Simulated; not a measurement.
# Te2Mo: field gradients as cell or settings change, part 2 of 4

More tests of how the quadrupolar parameters of Te2Mo respond to changes of cell, atoms or settings. The cell is an entry of the Crystallography Open Database (COD). Its positions were relaxed in an earlier run. Planned: z stretched by -3 %, ions relaxed; z stretched by -2 %, ions relaxed; z stretched by -1 %, ions relaxed; z stretched by +1 %, ions relaxed.

DFT, PBE, plane-wave PAW, default files, scalar-relativistic, frozen cores.

### Step 3. Z stretched by -2 %, ions relaxed

input.yaml

```yaml
crystal:
  lattice:
    - [3.5182, 0.0, 0.0]
    - [-1.7591, 3.0468505756, 0.0]
    - [0.0, 0.0, 13.694128]
  atoms:
    - { symbol: Te, position: [0.3333333333, 0.6666666667, 0.6200857675] }
    - { symbol: Te, position: [0.6666666667, 0.3333333333, 0.1200857675] }
    - { symbol: Te, position: [0.3333333333, 0.6666666667, 0.8799142325] }
    - { symbol: Te, position: [0.6666666667, 0.3333333333, 0.3799142325] }
    - { symbol: Mo, position: [0.3333333333, 0.6666666667, 0.25] }
    - { symbol: Mo, position: [0.6666666667, 0.3333333333, 0.75] }
kpoints:
  mp_grid: { grid: [14, 14, 3] }
scf:
  occupations: { method: fermi_dirac, width: 0.02 }
hamiltonian:
  xc: pbe
  pseudopotentials: { kind: paw, frozen_core: stored }
output:
  forces: true
  stress: true
  populations: true
  efg: { quadrupole_moments_barn: { Mo: -0.022 } }
relax:
  f_tol: 0.02
  max_steps: 60
```

Started as:

```bash
dft run input.yaml --threads 1 --pin off --max-ram 3072MiB --backend cpu --events-out ev --progress --plain --runs-dir out
```

Output:

```text
Warning: output.stress: scf.convergence.dr2_threshold = 1e-7 eV (the SCF's general default) is looser than the 6e-10 eV advised for a printed stress (1e-10 eV for each atom of the cell: 6). What an SCF threshold leaves in a stress goes as its square root, and in the free energy as the threshold itself, and one threshold admits the most on a small cell: of the crystals measured, under no hybrid functional and no lock of the moments, on runs that ended without the residual-converged pass, on stresses that held no estimate of that error, the worst erred by over 100 MPa in a component at 1e-7 eV an atom and by under 5 at 1e-10. Every solve of this run answers to scf.convergence.dr2_threshold, and the tensor of one is reported: a single SCF on the reported geometry and on this run's grids (its basis.xc_grid and basis.ecutrho_ratio typed), with scf.convergence.dr2_threshold at 6e-10 eV or tighter, prints it and tightens no other solve. Else set scf.convergence.dr2_threshold to 6e-10 eV or tighter. The threshold is an SCF's pass mark: one that does not reach it within its budget of iterations ends unconverged, or closes short of it on a stop that the run arms, and scf.convergence.dr2_threshold's page says what that costs each kind of run
Warning: RAYON_NUM_THREADS=1 ignored (pool sized by the plan → 1); use --threads N
Mo, Te: output.efg is read without spin–orbit coupling, which moves field gradients at and beside such atoms by some per cent and up to a factor of two; PAW files take it under magnetization.noncollinear and magnetization.spin_orbit
Engine: dft, x86_64-unknown-linux-gnu
Pseudopotentials: kind: paw
Pseudopotential: Te, paw, valence charge 16, recommended cutoff 420 eV (normal), Te.paw
Pseudopotential: Mo, paw, valence charge 14, recommended cutoff 420 eV (normal), Mo.paw
Functional definition: PBE
  parameter kappa = 0.804
  parameter beta = 0.06672455060314922
  exchange = pbe_x(kappa = kappa, mu = beta*pi^2/3)
  correlation = pbe_c(beta = beta)
Crystal: 6 atoms, lattice volume = 146.793 Å³
Basis set: ecut = 420 eV, 2847 PW (Γ), exchange–correlation on 48×48×192 points (8 copies of the dense FFT grid, shifted against one another)
Bands: 56, of which v1, the nominal top of the filled ones, is band 46 counted from 1 (45 counted from 0)
Symmetry: 24 space group operations
Space group: P63/mmc (ITA 194), of the structure as read, at distance tolerance 5.3e-5 Å
k-points: 48 of 588
Non-local potential: Te, projectors of the file, l = 0: 2, l = 1: 2, l = 2: 2, l = 3: 2
Non-local potential: Mo, projectors of the file, l = 0: 3, l = 1: 2, l = 2: 2, l = 3: 1
PAW form: soft (Blöchl's): semilocal exchange-correlation on the pseudo side does not see the compensation charge
PAW one-centre angular grid: Te, 590 points (default); XC on 64 Gauss nodes
PAW one-centre angular grid: Mo, 590 points (default); XC on 64 Gauss nodes
Initial density: superposition of atomic densities (neutral atoms: chi_scale 0, normalization atom), corrected by the library's trained network
Initial wavefunctions: pseudopotential atomic-orbital guess
Functional: x = pbe(κ = 0.804, μ = 0.2195149727645171), c = pbe(β = 0.06672455060314922)
SCF iter   1: F=—  HF=-37833.307602 eV  |F-HF|=—  |Δ(HF+E_count)|=         —  Δρ=4.27e-3  dr2=1.25e-2  ethr=1.77e-3  ⟨swp⟩=7.7  Hψ=10489  notcnv=0  defer=2
preconditioner: auto → Resta (q_TF=auto, 2.524 Å⁻¹)  ε∞=6.9  [insulator: Δε(μ)=0.652 eV  Ē_g=7.565 eV  σ=0.020 eV  W_gap=1.00  n_scr=52 (ndim 8)  ℏωp=18.4 eV  f_vac=0.017  D(μ)=0.00/eV (n_scr^D=0)  ε∞_Penn≈6.9]
SCF iter   2: F=—  HF=-37833.315085 eV  |F-HF|=—  |Δ(HF+E_count)|=   7.48e-3  Δρ=2.54e-3  dr2=3.40e-3  ethr=1.36e-5  ⟨swp⟩=2.0  Hψ=4324  notcnv=0  defer=142
SCF iter   3: F=—  HF=-37833.318372 eV  |F-HF|=—  |Δ(HF+E_count)|=   3.29e-3  Δρ=1.16e-3  dr2=1.52e-3  ethr=3.70e-6  ⟨swp⟩=2.0  Hψ=3495  notcnv=0  defer=142
SCF iter   4: F=—  HF=-37833.319200 eV  |F-HF|=—  |Δ(HF+E_count)|=   8.29e-4  Δρ=1.13e-4  dr2=1.78e-5  ethr=1.66e-6  ⟨swp⟩=2.0  Hψ=3288  notcnv=0  defer=142
iter 5 did not close the SCF: its close was put off for the readings that it lacked (scf_convergence_deferred on its scf_iter line)
SCF iter   5: F=-37833.319236 eV  HF=-37833.319230 eV  |F-HF|=6.72e-6  |Δ(HF+E_count)|=   2.91e-5  Δρ=4.80e-5  dr2=4.13e-6  ethr=1.94e-8  ⟨swp⟩=3.0  Hψ=4730  notcnv=0  defer=142
SCF iter   6: F=-37833.319238 eV  HF=-37833.319237 eV  |F-HF|=3.88e-7  |Δ(HF+E_count)|=   7.70e-6  Δρ=1.28e-5  dr2=3.21e-7  ethr=4.49e-9  ⟨swp⟩=2.0  Hψ=7434  notcnv=0
SCF 1 converged in 6 iterations: F = -37833.319238 eV  dr2 = 3.21e-7
relax step   1: F+E_penalty+E_count = -37833.31923763 eV  Δ(F+E_penalty+E_count) = +0.000e0 eV  max|allowed force component| = 4.677e-1 eV/Å  Δτ_max = 0.0000 Å  (6 SCF iters, dr2 threshold 1.00e-5 eV, accepted)
Initial density: handed on by an earlier stage of this run
Initial wavefunctions: those handed on with the density
iter 1 solved again at ethr=3.21e-4 eV; its pass at ethr=3.10e-3 eV (dr2=2.95e-1 eV) is discarded
SCF iter   1: F=—  HF=-37833.127245 eV  |F-HF|=—  |Δ(HF+E_count)|=         —  Δρ=9.63e-3  dr2=2.78e-1  ethr=3.21e-4  ⟨swp⟩=1.9  Hψ=9569  notcnv=0  defer=97
preconditioner: auto → Resta (q_TF=auto, 2.524 Å⁻¹)  ε∞=7.4  [insulator: Δε(μ)=0.503 eV  Ē_g=7.277 eV  σ=0.020 eV  W_gap=1.00  n_scr=52 (ndim 8)  ℏωp=18.4 eV  f_vac=0.003  D(μ)=0.00/eV (n_scr^D=0)  ε∞_Penn≈7.4]
SCF iter   2: F=—  HF=-37833.103225 eV  |F-HF|=—  |Δ(HF+E_count)|=   2.40e-2  Δρ=5.25e-3  dr2=8.24e-2  ethr=3.03e-4  ⟨swp⟩=2.0  Hψ=2846  notcnv=0  defer=100
SCF iter   3: F=—  HF=-37833.094057 eV  |F-HF|=—  |Δ(HF+E_count)|=   9.17e-3  Δρ=5.40e-4  dr2=3.76e-4  ethr=8.96e-5  ⟨swp⟩=2.2  Hψ=3192  notcnv=0  defer=111
SCF iter   4: F=—  HF=-37833.094222 eV  |F-HF|=—  |Δ(HF+E_count)|=   1.66e-4  Δρ=1.38e-4  dr2=2.66e-5  ethr=4.09e-7  ⟨swp⟩=2.7  Hψ=4418  notcnv=0  defer=117
iter 5 did not close the SCF: its close was put off for the readings that it lacked (scf_convergence_deferred on its scf_iter line)
SCF iter   5: F=-37833.094226 eV  HF=-37833.094226 eV  |F-HF|=2.97e-7  |Δ(HF+E_count)|=   3.90e-6  Δρ=3.65e-5  dr2=2.54e-6  ethr=2.89e-8  ⟨swp⟩=2.1  Hψ=4432  notcnv=0  defer=117
SCF iter   6: F=-37833.094227 eV  HF=-37833.094227 eV  |F-HF|=2.01e-8  |Δ(HF+E_count)|=   5.95e-7  Δρ=7.73e-6  dr2=1.58e-7  ethr=2.76e-9  ⟨swp⟩=2.7  Hψ=7555  notcnv=0
SCF 2 converged in 6 iterations: F = -37833.094227 eV  dr2 = 1.58e-7
relax step   2: F+E_penalty+E_count = -37833.09422671 eV  Δ(F+E_penalty+E_count) = +2.250e-1 eV  max|allowed force component| = 1.262e0 eV/Å  Δτ_max = 0.1279 Å  (6 SCF iters, dr2 threshold 1.37e-5 eV, rejected (line search))
SCF iter   1: F=—  HF=-37833.365445 eV  |F-HF|=—  |Δ(HF+E_count)|=         —  Δρ=6.92e-3  dr2=1.36e-1  ethr=1.62e-3  ⟨swp⟩=4.0  Hψ=5654  notcnv=0  defer=112
preconditioner: auto → Resta (q_TF=auto, 2.524 Å⁻¹)  ε∞=7.1  [insulator: Δε(μ)=0.613 eV  Ē_g=7.446 eV  σ=0.020 eV  W_gap=1.00  n_scr=52 (ndim 8)  ℏωp=18.4 eV  f_vac=0.012  D(μ)=0.00/eV (n_scr^D=0)  ε∞_Penn≈7.1]
SCF iter   2: F=—  HF=-37833.351625 eV  |F-HF|=—  |Δ(HF+E_count)|=   1.38e-2  Δρ=3.58e-3  dr2=3.00e-2  ethr=1.47e-4  ⟨swp⟩=2.8  Hψ=3834  notcnv=0  defer=134
SCF iter   3: F=—  HF=-37833.348290 eV  |F-HF|=—  |Δ(HF+E_count)|=   3.33e-3  Δρ=1.96e-3  dr2=4.51e-3  ethr=3.26e-5  ⟨swp⟩=2.1  Hψ=3444  notcnv=0  defer=134
SCF iter   4: F=—  HF=-37833.347595 eV  |F-HF|=—  |Δ(HF+E_count)|=   6.95e-4  Δρ=3.33e-4  dr2=1.79e-4  ethr=4.90e-6  ⟨swp⟩=2.1  Hψ=3236  notcnv=0  defer=134
SCF iter   5: F=—  HF=-37833.347577 eV  |F-HF|=—  |Δ(HF+E_count)|=   1.77e-5  Δρ=8.25e-5  dr2=9.88e-6  ethr=1.94e-7  ⟨swp⟩=2.1  Hψ=3642  notcnv=0  defer=134
SCF iter   6: F=—  HF=-37833.347598 eV  |F-HF|=—  |Δ(HF+E_count)|=   2.07e-5  Δρ=1.67e-5  dr2=5.99e-7  ethr=1.07e-8  ⟨swp⟩=2.0  Hψ=3299  notcnv=0  defer=134
SCF iter   7: F=-37833.347598 eV  HF=-37833.347598 eV  |F-HF|=1.22e-8  |Δ(HF+E_count)|=   1.15e-7  Δρ=4.19e-6  dr2=2.64e-8  ethr=1.09e-10  ⟨swp⟩=5.0  Hψ=9011  notcnv=0
SCF 3 converged in 7 iterations: F = -37833.347598 eV  dr2 = 2.64e-8
relax step   3: F+E_penalty+E_count = -37833.34759823 eV  Δ(F+E_penalty+E_count) = -2.836e-2 eV  max|allowed force component| = 4.724e-2 eV/Å  Δτ_max = 0.0343 Å  (7 SCF iters, accepted)
SCF iter   1: F=—  HF=-37833.347903 eV  |F-HF|=—  |Δ(HF+E_count)|=         —  Δρ=2.40e-4  dr2=1.60e-4  ethr=1.65e-6  ⟨swp⟩=2.2  Hψ=4595  notcnv=0  defer=134
preconditioner: auto → Resta (q_TF=auto, 2.524 Å⁻¹)  ε∞=7.0  [insulator: Δε(μ)=0.623 eV  Ē_g=7.481 eV  σ=0.020 eV  W_gap=1.00  n_scr=52 (ndim 8)  ℏωp=18.4 eV  f_vac=0.012  D(μ)=0.00/eV (n_scr^D=0)  ε∞_Penn≈7.0]
SCF iter   2: F=—  HF=-37833.347889 eV  |F-HF|=—  |Δ(HF+E_count)|=   1.44e-5  Δρ=1.21e-4  dr2=3.77e-5  ethr=1.74e-7  ⟨swp⟩=2.0  Hψ=3317  notcnv=0  defer=134
SCF iter   3: F=—  HF=-37833.347907 eV  |F-HF|=—  |Δ(HF+E_count)|=   1.81e-5  Δρ=6.71e-5  dr2=5.21e-6  ethr=4.10e-8  ⟨swp⟩=2.0  Hψ=3032  notcnv=0  defer=134
SCF iter   4: F=—  HF=-37833.347906 eV  |F-HF|=—  |Δ(HF+E_count)|=   7.75e-7  Δρ=1.04e-5  dr2=1.84e-7  ethr=5.66e-9  ⟨swp⟩=2.0  Hψ=3204  notcnv=0  defer=134
SCF iter   5: F=-37833.347906 eV  HF=-37833.347906 eV  |F-HF|=3.08e-9  |Δ(HF+E_count)|=   4.42e-9  Δρ=2.64e-6  dr2=1.07e-8  ethr=1.09e-10  ⟨swp⟩=4.5  Hψ=8220  notcnv=0
SCF 4 converged in 5 iterations: F = -37833.347906 eV  dr2 = 1.07e-8
relax step   4: F+E_penalty+E_count = -37833.34790622 eV  Δ(F+E_penalty+E_count) = -3.080e-4 eV  max|allowed force component| = 1.898e-3 eV/Å  Δτ_max = 0.0031 Å  (5 SCF iters, accepted)
NSCF: frozen V_eff on 48 k-points
the band table was solved once a step of the walk had ended and its energy, with any forces and stress, was formed, with the checks that follow a solve (11984 applications of the Hamiltonian). They found nothing against the state; the energy, forces and stress were not computed again (output.eigenvalues in the input reference)
SCF converged after 5 iterations
Free energy (F): -37833.347906 eV
Harris-Foulkes:  -37833.347906 eV  (|F-HF|=3.08e-9)
Internal energy: -37833.347906 eV  (E = F + TS)
E sigma→0 (E₀):  -37833.347906 eV
Fermi energy:    13.219244 eV
--- Per-component energies (eV) ---
  E_band       = -1111.858255
  E_kinetic    = 1609.672560
  E_local      = -7021.876525  (includes V_loc(G=0)·N_el)
  E_nonlocal   = -952.659005
  E_hartree    = 3970.425618
  E_xc         = -866.197224
  E_vxc        = -877.543778  (∫ρ·V_xc dr)
  E_paw        = -25053.890836  (= ΣΔE_a)
  E_vpaw       = -1810.302000  (= ΣTr[D̂ρ^β])
  E_aug_tail   = -0.000570  (compensation charges beyond the density's cutoff)
  E_ewald      = -9518.821926
  E_smearing   = -0.000000  (= −TS)
  E_closure    = 0.000000  (closes the sum)
  Σ components = -37833.347906   (vs F -37833.347906, Δ=0.00e0)
--- Forces (eV/Å), atoms counted from 1 ---
  atom   1  Te     0.00000000     0.00000000     0.00189847
  atom   2  Te    -0.00000000    -0.00000000     0.00189847
  atom   3  Te    -0.00000000     0.00000000    -0.00189847
  atom   4  Te     0.00000000    -0.00000000    -0.00189847
  atom   5  Mo     0.00000000     0.00000000     0.00000000
  atom   6  Mo     0.00000000    -0.00000000     0.00000000
  max |Σ_I F_I| component: 1.04e-17 eV/Å
--- Stress (GPa, compression-positive) ---
        2.591927      -0.000000       0.000000
       -0.000000       2.591927       0.000000
        0.000000       0.000000       3.393584
  P = ⅓ Tr σ = 2.8591 GPa (28.591 kbar)
--- PAW observables at the nuclei: V_zz in 10²¹ V/m², potentials from the cell's mean, atoms counted from 1 ---
  atom   1  Te V_zz =   -16.556034   η = 0.0000   by run symmetry: allowed
            electrostatic potential = -8652.233306 V   contact ρ = none
  atom   2  Te V_zz =   -16.556034   η = 0.0000   by run symmetry: allowed
            electrostatic potential = -8652.233306 V   contact ρ = none
  atom   3  Te V_zz =   -16.556034   η = 0.0000   by run symmetry: allowed
            electrostatic potential = -8652.233306 V   contact ρ = none
  atom   4  Te V_zz =   -16.556034   η = 0.0000   by run symmetry: allowed
            electrostatic potential = -8652.233306 V   contact ρ = none
  atom   5  Mo V_zz =    -6.866275   η = 0.0000   by run symmetry: allowed   C_q = +3.6526 MHz
            electrostatic potential = -6354.664005 V   contact ρ = none
  atom   6  Mo V_zz =    -6.866275   η = 0.0000   by run symmetry: allowed   C_q = +3.6526 MHz
            electrostatic potential = -6354.664005 V   contact ρ = none
--- Band table (eV; the first three rows and the last of 48) ---
  k-point 0: bands = ["-47.9817", "-47.9817", "-23.8849", "-23.8849", "-23.8842", "-23.8842", "-23.8738", "-23.8738", "-23.8734", "-23.8734", "-23.8227", "-23.8227", "-23.8201", "-23.8201", "-23.8124", "-23.8124", "-23.8099", "-23.8099", "-23.8026", "-23.8007", "-23.7940", "-23.7921", "-22.1426", "-22.1426", "-21.9972", "-21.9972", "-21.9972", "-21.9972", "-0.2637", "0.1681", "0.5440", "1.2056", "6.8284", "8.3715", "9.5906", "11.0272", "11.0272", "11.0491", "11.0491", "11.7667", "11.7947", "11.7947", "11.8442", "11.8442", "12.7536", "12.9167", "15.6884", "15.6884", "15.8657", "15.8657", "15.8828", "15.8828", "16.2199", "16.2199", "18.6220", "19.0375"]
  k-point 1: bands = ["-47.9817", "-47.9817", "-23.8847", "-23.8847", "-23.8844", "-23.8844", "-23.8737", "-23.8737", "-23.8735", "-23.8735", "-23.8221", "-23.8221", "-23.8208", "-23.8208", "-23.8116", "-23.8116", "-23.8104", "-23.8104", "-23.8022", "-23.8013", "-23.7934", "-23.7925", "-22.1426", "-22.1426", "-21.9972", "-21.9972", "-21.9972", "-21.9972", "-0.1959", "-0.0084", "0.7741", "1.0762", "7.0939", "7.7775", "10.3025", "11.0324", "11.0324", "11.0434", "11.0434", "11.2845", "11.8073", "11.8073", "11.8320", "11.8320", "12.8343", "12.9002", "15.7049", "15.7049", "15.7629", "15.7629", "16.0250", "16.0250", "16.1628", "16.1628", "18.7946", "18.9843"]
  k-point 2: bands = ["-47.9812", "-47.9812", "-23.8844", "-23.8838", "-23.8837", "-23.8831", "-23.8746", "-23.8742", "-23.8728", "-23.8724", "-23.8231", "-23.8229", "-23.8204", "-23.8204", "-23.8137", "-23.8125", "-23.8114", "-23.8100", "-23.8020", "-23.8003", "-23.7933", "-23.7916", "-22.1392", "-22.1392", "-22.0042", "-22.0042", "-21.9985", "-21.9985", "-0.1911", "0.2393", "0.5989", "1.2519", "6.9096", "8.4480", "9.5566", "10.8601", "10.8927", "11.0829", "11.1114", "11.5374", "11.6938", "11.7508", "11.7889", "11.8280", "12.8293", "12.8633", "15.4123", "15.5636", "15.5742", "15.7039", "15.7146", "15.7849", "15.9596", "16.0841", "18.9919", "19.3642"]
  k-point 47: bands = ["-47.9714", "-47.9714", "-23.8891", "-23.8891", "-23.8678", "-23.8673", "-23.8620", "-23.8619", "-23.8609", "-23.8607", "-23.8406", "-23.8390", "-23.8292", "-23.8290", "-23.8176", "-23.8171", "-23.8171", "-23.8157", "-23.7942", "-23.7942", "-23.7804", "-23.7803", "-22.1129", "-22.1129", "-22.0670", "-22.0670", "-22.0664", "-22.0664", "2.2706", "2.2989", "2.4763", "2.5054", "7.9589", "7.9608", "8.0690", "8.1506", "8.9220", "9.0060", "9.1530", "9.2282", "10.0836", "10.1016", "10.8583", "10.9462", "12.5192", "12.6569", "13.8575", "13.8817", "14.1935", "14.7372", "15.0868", "15.1485", "16.3612", "16.5706", "17.5164", "18.1490"]
--- Relaxed structure (4 steps of the walk, 3 accepted, 0 SCFs on fresh bases) ---
  F+E_penalty+E_count = -37833.34790622 eV   max|allowed force component| = 1.898e-3 eV/Å
  atoms:
    - { symbol: Te, position: [0.3333333333333333, 0.6666666666666666, 0.6178105778719869] }
    - { symbol: Te, position: [0.6666666666666665, 0.3333333333333333, 0.11781057787198694] }
    - { symbol: Te, position: [0.3333333333333333, 0.6666666666666666, 0.882189422128013] }
    - { symbol: Te, position: [0.6666666666666665, 0.3333333333333333, 0.382189422128013] }
    - { symbol: Mo, position: [0.3333333333333333, 0.6666666666666666, 0.24999999999999997] }
    - { symbol: Mo, position: [0.6666666666666665, 0.3333333333333333, 0.7499999999999999] }
--- Löwdin populations: 6 sites ---
  site symbol       q [e]
     0     Te     15.8714
     1     Te     15.8714
     2     Te     15.8714
     3     Te     15.8714
     4     Mo     14.0596
     5     Mo     14.0596
  spilling = 0.004296 (of n_electrons = 92.000000)
```

Run time: 2.1 min. Hardware: 1 thread of Intel Xeon at 2.50GHz (Skylake/Cascade Lake), shared host; peak memory 0.66 GiB.

Step by step:

```csv
step,energy change (eV),largest force component (eV/Å)
1,0.0000,0.468
2 (rejected),0.2250,1.262
3,-0.0284,0.047
4,-0.0287,0.002
```

Atom 1 and its like (Te) moved farthest, 0.031 Å; the mean move was 0.021 Å.

The run ends with gap on the mesh 0.62 eV, largest force 0.002 eV/Å, pressure 2.9 GPa.

Against step 2 (V_zz in 10²¹ V/m²):

```
site       atoms  V_zz, step 2  V_zz, step 3  η, step 2  η, step 3
  Te  1, 2, 3, …        -16.27        -16.56       0.00       0.00
  Mo        5, 6         -7.02         -6.87       0.00       0.00
```

The sizes of the gradients above 0.15 moved by 2.1 % at Mo (-7.02 to -6.87). With rigid cores the core electrons don't respond to the crystal's field.

[end of part 2 of 4]
